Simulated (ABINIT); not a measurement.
# MgSi (P4/mmm) in ABINIT: reference runs

How does MgSi come out in PBE? The cell is run as given and disturbed.

All numbers are computed with ABINIT 10.8.3 (patched build); they aren't measurements. Logs are shortened: lines on timing, memory, paths and dates and some standing lists are left out, and cuts for length are marked. The log counts tension as positive stress, the text compression.

### 1 The structure

Symmetry: P4/mmm, No. 123, tetragonal system. The conventional cell has a = 2.908 Å, b = 2.908 Å, c = 4.103 Å, α = 90.00°, β = 90.00°, γ = 90.00°. Around Si (site symmetry 4/mmm) lie 8 Mg at 2.90 Å and 4 Si at 2.91 Å. Mg (site symmetry 4/mmm) is surrounded by 8 Si at 2.90 Å and 4 Mg at 2.91 Å.

The cell comes from a database or a generator and needn't be the stable form of this composition.

### 2 Single point, PBE

Input file run.abi:

```
pp_dirpath "./"
pseudos "Si.GGA_PBE-JTH.xml, Mg.GGA_PBE-JTH.xml"

structure "poscar:POSCAR"
natom 2

ecut 19.0
pawecutdg 38.0
pawxcdev 0

kptopt 1
ngkpt 9 9 7
nshiftk 1
shiftk 0.0 0.0 0.0

ixc 11

nband 11
occopt 3
tsmear 0.05 eV

nstep 100
tolvrs 1.0e-9

iomode 3
prtwf 0
prteig 0
prtebands 0
prtden 1
prtvha 1
prtvclmb 1
prtpot 1
```

Input file POSCAR:

```
MgSi
1.0
    2.9083940000      0.0000000000      0.0000000000
    0.0000000000      2.9083940000      0.0000000000
    0.0000000000      0.0000000000      4.1034270000
Si Mg
1 1
Direct
    0.5000000000      0.5000000000      0.5000000000  Si
    0.0000000000      0.0000000000      0.0000000000  Mg
```

Potentials or basis: JTH PAW PBE v2.0.

Launch:

```bash
> abinit run.abi > log 2>&1
```

run.abo:

```text
.Version 10.8.3 of ABINIT
 Symmetries : space group P4/m m m (#123); Bravais tP (primitive tetrag.)
================================================================================
 Values of the parameters that define the memory need of the present run
     intxc =       0    ionmov =       0      iscf =      17    lmnmax =       8
     lnmax =       4     mgfft =      32  mpssoang =       2    mqgrid =    3001
     natom =       2  nloc_mem =       2    nspden =       1   nspinor =       1
    nsppol =       1      nsym =      16    n1xccc =       1    ntypat =       2
    occopt =       3   xclevel =       2
       mpw =         939          nfft =       18432          nkpt =          60
 PAW method is used; the additional fine FFT grid is defined by:
   mgfftf=        45    nfftf =     46080
================================================================================
================================================================================

--------------------------------------------------------------------------------
------------- Echo of variables that govern the present computation ------------
--------------------------------------------------------------------------------
 -outvars: echo values of preprocessed input variables --------
            acell      1.0000000000E+00  1.0000000000E+00  1.0000000000E+00 Bohr
              amu      2.80855000E+01  2.43050000E+01
             ecut      1.90000000E+01 Hartree
                       outvar_i_n : Printing only first  50 k-points.
              ixc          11
                       outvar_i_n : Printing only first  50 k-points.
         kptrlatt        9    0    0      0    9    0      0    0    7
          kptrlen      4.94646131E+01
            natom           2
            nband          11
            ngfft          24      24      32
          ngfftdg          32      32      45
             nkpt          60
            nstep         100
             nsym          16
           ntypat           2
                       prtocc : prtvol=0, do not print more k-points.
           occopt           3
        pawecutdg      3.80000000E+01 Hartree
         pawxcdev           0
        prtebands           0
           prteig           0
           prtpot           1
         prtvclmb           1
           prtvha           1
            prtwf           0
            rprim      5.4960681262E+00  0.0000000000E+00  0.0000000000E+00
                       0.0000000000E+00  5.4960681262E+00  0.0000000000E+00
                       0.0000000000E+00  0.0000000000E+00  7.7543532077E+00
          spgroup         123
           tolvrs      1.00000000E-09
           tsmear      1.83746611E-03 Hartree
            typat      1  2
           useylm           1
                       outvars : Printing only first  50 k-points.
           xangst      1.4541970000E+00  1.4541970000E+00  2.0517135000E+00
                       0.0000000000E+00  0.0000000000E+00  0.0000000000E+00
            xcart      2.7480340631E+00  2.7480340631E+00  3.8771766038E+00
                       0.0000000000E+00  0.0000000000E+00  0.0000000000E+00
             xred      5.0000000000E-01  5.0000000000E-01  5.0000000000E-01
                       0.0000000000E+00  0.0000000000E+00  0.0000000000E+00
            znucl       14.00000   12.00000

================================================================================

 chkinp: Checking input parameters for consistency.

================================================================================
== DATASET  1 ==================================================================

--- !DatasetInfo
iteration_state: {dtset: 1, }
dimensions: {natom: 2, nkpt: 60, mband: 11, nsppol: 1, nspinor: 1, nspden: 1, mpw: 939, }
cutoff_energies: {ecut:  19.0, pawecutdg:  38.0, }
electrons: {nelect:   1.40000000E+01, charge:   0.00000000E+00, occopt:   3.00000000E+00, tsmear:   1.83746611E-03, }
meta: {optdriver: 0, ionmov: 0, optcell: 0, iscf: 17, paral_kgb: 0, }
...

 Exchange-correlation functional for the present dataset will be:
  GGA: Perdew-Burke-Ernzerhof functional - ixc=11
  J.P.Perdew, K.Burke, M.Ernzerhof, PRL 77, 3865 (1996)

 Real(R)+Recip(G) space primitive vectors, cartesian coordinates (Bohr,Bohr^-1):
 R(1)=  5.4960681  0.0000000  0.0000000  G(1)=  0.1819483  0.0000000  0.0000000
 R(2)=  0.0000000  5.4960681  0.0000000  G(2)=  0.0000000  0.1819483  0.0000000
 R(3)=  0.0000000  0.0000000  7.7543532  G(3)=  0.0000000  0.0000000  0.1289598
 Unit cell volume ucvol=  2.3423392E+02 bohr^3
 Angles (23,13,12)=  9.00000000E+01  9.00000000E+01  9.00000000E+01 degrees

 Coarse grid specifications (used for wave-functions):

 getcut: wavevector=  0.0000  0.0000  0.0000  ngfft=  24  24  32
         ecut(hartree)=     19.000   => boxcut(ratio)=   2.10311

 Fine grid specifications (used for densities):

 getcut: wavevector=  0.0000  0.0000  0.0000  ngfft=  32  32  45
[... 64 lines left out ...]
 ETOT 34  -67.552730414891    -3.278E-10 1.512E-06 4.057E-09
 ETOT 35  -67.552730415200    -3.090E-10 2.797E-06 2.619E-10

 At SCF step   35       nres2   =  2.62E-10 < tolvrs=  1.00E-09 =>converged.

 Cartesian components of stress tensor (hartree/bohr^3)
  sigma(1 1)= -6.88674710E-05  sigma(3 2)=  0.00000000E+00
  sigma(2 2)= -6.88674710E-05  sigma(3 1)=  0.00000000E+00
  sigma(3 3)=  1.51400754E-04  sigma(2 1)=  0.00000000E+00

--- !ResultsGS
iteration_state: {dtset: 1, }
comment   : Summary of ground state results
lattice_vectors:
- [  5.4960681,   0.0000000,   0.0000000, ]
- [  0.0000000,   5.4960681,   0.0000000, ]
- [  0.0000000,   0.0000000,   7.7543532, ]
lattice_lengths: [   5.49607,    5.49607,    7.75435, ]
lattice_angles: [ 90.000,  90.000,  90.000, ] # degrees, (23, 13, 12)
lattice_volume:   2.3423392E+02
convergence: {deltae: -3.090E-10, res2:  2.619E-10, residm:  2.797E-06, diffor: null, }
etotal    :  -6.75527304E+01
entropy   :   0.00000000E+00
fermie    :   2.51140045E-01
cartesian_stress_tensor: # hartree/bohr^3
- [ -6.88674710E-05,   0.00000000E+00,   0.00000000E+00, ]
- [  0.00000000E+00,  -6.88674710E-05,   0.00000000E+00, ]
- [  0.00000000E+00,   0.00000000E+00,   1.51400754E-04, ]
pressure_GPa:  -1.3402E-01
xred      :
- [  5.0000E-01,   5.0000E-01,   5.0000E-01, Si]
- [  0.0000E+00,   0.0000E+00,   0.0000E+00, Mg]
cartesian_forces: # hartree/bohr
- [ -0.00000000E+00,  -0.00000000E+00,  -0.00000000E+00, ]
- [ -0.00000000E+00,  -0.00000000E+00,  -0.00000000E+00, ]
force_length_stats: {min:   0.00000000E+00, max:   0.00000000E+00, mean:   0.00000000E+00, }
...

 Integrated electronic density in atomic spheres:
 ------------------------------------------------
 Atom  Sphere_radius  Integrated_density
    1        1.90945          1.44345177
    2        1.90158          8.23775160

================================================================================

 ----iterations are completed or convergence reached----

 Mean square residual over all n,k,spin=   50.431E-10; max=  27.966E-07
 reduced coordinates (array xred) for    2 atoms
       0.500000000000      0.500000000000      0.500000000000
       0.000000000000      0.000000000000      0.000000000000
 rms dE/dt=  0.0000E+00; max dE/dt=  0.0000E+00; dE/dt below (all hartree)
    1       0.000000000000      0.000000000000      0.000000000000
    2       0.000000000000      0.000000000000      0.000000000000

 cartesian coordinates (angstrom) at end:
    1      1.45419700000000     1.45419700000000     2.05171350000000
    2      0.00000000000000     0.00000000000000     0.00000000000000

 cartesian forces (hartree/bohr) at end:
    1     -0.00000000000000    -0.00000000000000    -0.00000000000000
    2     -0.00000000000000    -0.00000000000000    -0.00000000000000
 frms,max,avg= 0.0000000E+00 0.0000000E+00   0.000E+00  0.000E+00  0.000E+00 h/b

 cartesian forces (eV/Angstrom) at end:
    1     -0.00000000000000    -0.00000000000000    -0.00000000000000
    2     -0.00000000000000    -0.00000000000000    -0.00000000000000
 frms,max,avg= 0.0000000E+00 0.0000000E+00   0.000E+00  0.000E+00  0.000E+00 e/A
 length scales=  1.000000000000  1.000000000000  1.000000000000 bohr
              =  0.529177210544  0.529177210544  0.529177210544 angstroms
 Fermi (or HOMO) energy (hartree) =   0.25114   Average Vxc (hartree)=  -0.36076
 Eigenvalues (hartree) for nkpt=  60  k points:
 kpt#   1, nband= 11, wtk=  0.00176, kpt=  0.0000  0.0000  0.0000 (reduced coord)
  -2.54301   -1.32068   -1.32068   -1.32064   -0.15797    0.15142    0.21972    0.41548
   0.41548    0.45765    0.56390
      occupation numbers for kpt#   1
   2.00000    2.00000    2.00000    2.00000    2.00000    2.00000    2.00000    0.00000
   0.00000    0.00000    0.00000
 prteigrs : prtvol=0 or 1, do not print more k-points.

--- !EnergyTerms
iteration_state     : {dtset: 1, }
comment             : Components of total free energy in Hartree
kinetic             :  4.95846547376694E+00
hartree             :  1.61793365750447E+01
xc                  : -3.59675020227735E+00
Ewald energy        : -3.15444732161606E+01
psp_core            :  9.76164925688200E-01
local_psp           : -4.72024304644410E+01
PAW spherical_terms : -7.32277761601764E+00
internal            : -6.75524645243968E+01
'-kT*entropy'       : -2.65889106638092E-04
total_energy        : -6.75527304135035E+01
total_energy_eV     : -1.83820343925247E+03
...

--- !EnergyTermsDC
iteration_state     : {dtset: 1, }
comment             : '"Double-counting" decomposition of free energy'
band_energy         : -1.24928248145055E+01
Ewald energy        : -3.15444732161606E+01
psp_core            :  9.76164925688200E-01
xc_dc               : -1.65086566619152E+01
PAW spherical_terms : -7.98267475919989E+00
internal            : -6.75524645260930E+01
'-kT*entropy'       : -2.65889106638092E-04
total_energy_dc     : -6.75527304151997E+01
total_energy_dc_eV  : -1.83820343929863E+03
...

--- !EnergyTermsWithPAWCore
iteration_state     : {dtset: 1, }
comment             : 'Components of total free energy, including PAW core contributions'
Total energy        : -4.90361389324266E+02
Total energy DC     : -4.90361389325963E+02
Total energy (eV)   : -1.33434131650185E+04
Total energy DC (eV): -1.33434131650646E+04
...

 Cartesian components of stress tensor (hartree/bohr^3)
  sigma(1 1)= -6.88674710E-05  sigma(3 2)=  0.00000000E+00
  sigma(2 2)= -6.88674710E-05  sigma(3 1)=  0.00000000E+00
  sigma(3 3)=  1.51400754E-04  sigma(2 1)=  0.00000000E+00

-Cartesian components of stress tensor (GPa)         [Pressure= -1.3402E-01 GPa]
- sigma(1 1)= -2.02615095E+00  sigma(3 2)=  0.00000000E+00
- sigma(2 2)= -2.02615095E+00  sigma(3 1)=  0.00000000E+00
- sigma(3 3)=  4.45436396E+00  sigma(2 1)=  0.00000000E+00

== END DATASET(S) ==============================================================
================================================================================

 -outvars: echo values of variables after computation  --------
            acell      1.0000000000E+00  1.0000000000E+00  1.0000000000E+00 Bohr
           etotal     -6.7552730415E+01
            fcart     -0.0000000000E+00 -0.0000000000E+00 -0.0000000000E+00
                      -0.0000000000E+00 -0.0000000000E+00 -0.0000000000E+00
            rprim      5.4960681262E+00  0.0000000000E+00  0.0000000000E+00
                       0.0000000000E+00  5.4960681262E+00  0.0000000000E+00
                       0.0000000000E+00  0.0000000000E+00  7.7543532077E+00
           strten     -6.8867470982E-05 -6.8867470982E-05  1.5140075384E-04
                       0.0000000000E+00  0.0000000000E+00  0.0000000000E+00
           xangst      1.4541970000E+00  1.4541970000E+00  2.0517135000E+00
                       0.0000000000E+00  0.0000000000E+00  0.0000000000E+00
             xred      5.0000000000E-01  5.0000000000E-01  5.0000000000E-01
                       0.0000000000E+00  0.0000000000E+00  0.0000000000E+00
 Calculation completed.
```

It took 46 s on 1 thread of Arm Neoverse V1, shared host; peak memory 0.11 GiB.

What came out:

- Free energy: -1838.2034 eV
- Pressure: -0.1 GPa
- Band gap on the k mesh: none (metal or under the smearing width)
- Valence electrons inside the program's atomic spheres: Si 1.44; Mg 8.24

(Part 1 of 2 ends here.)
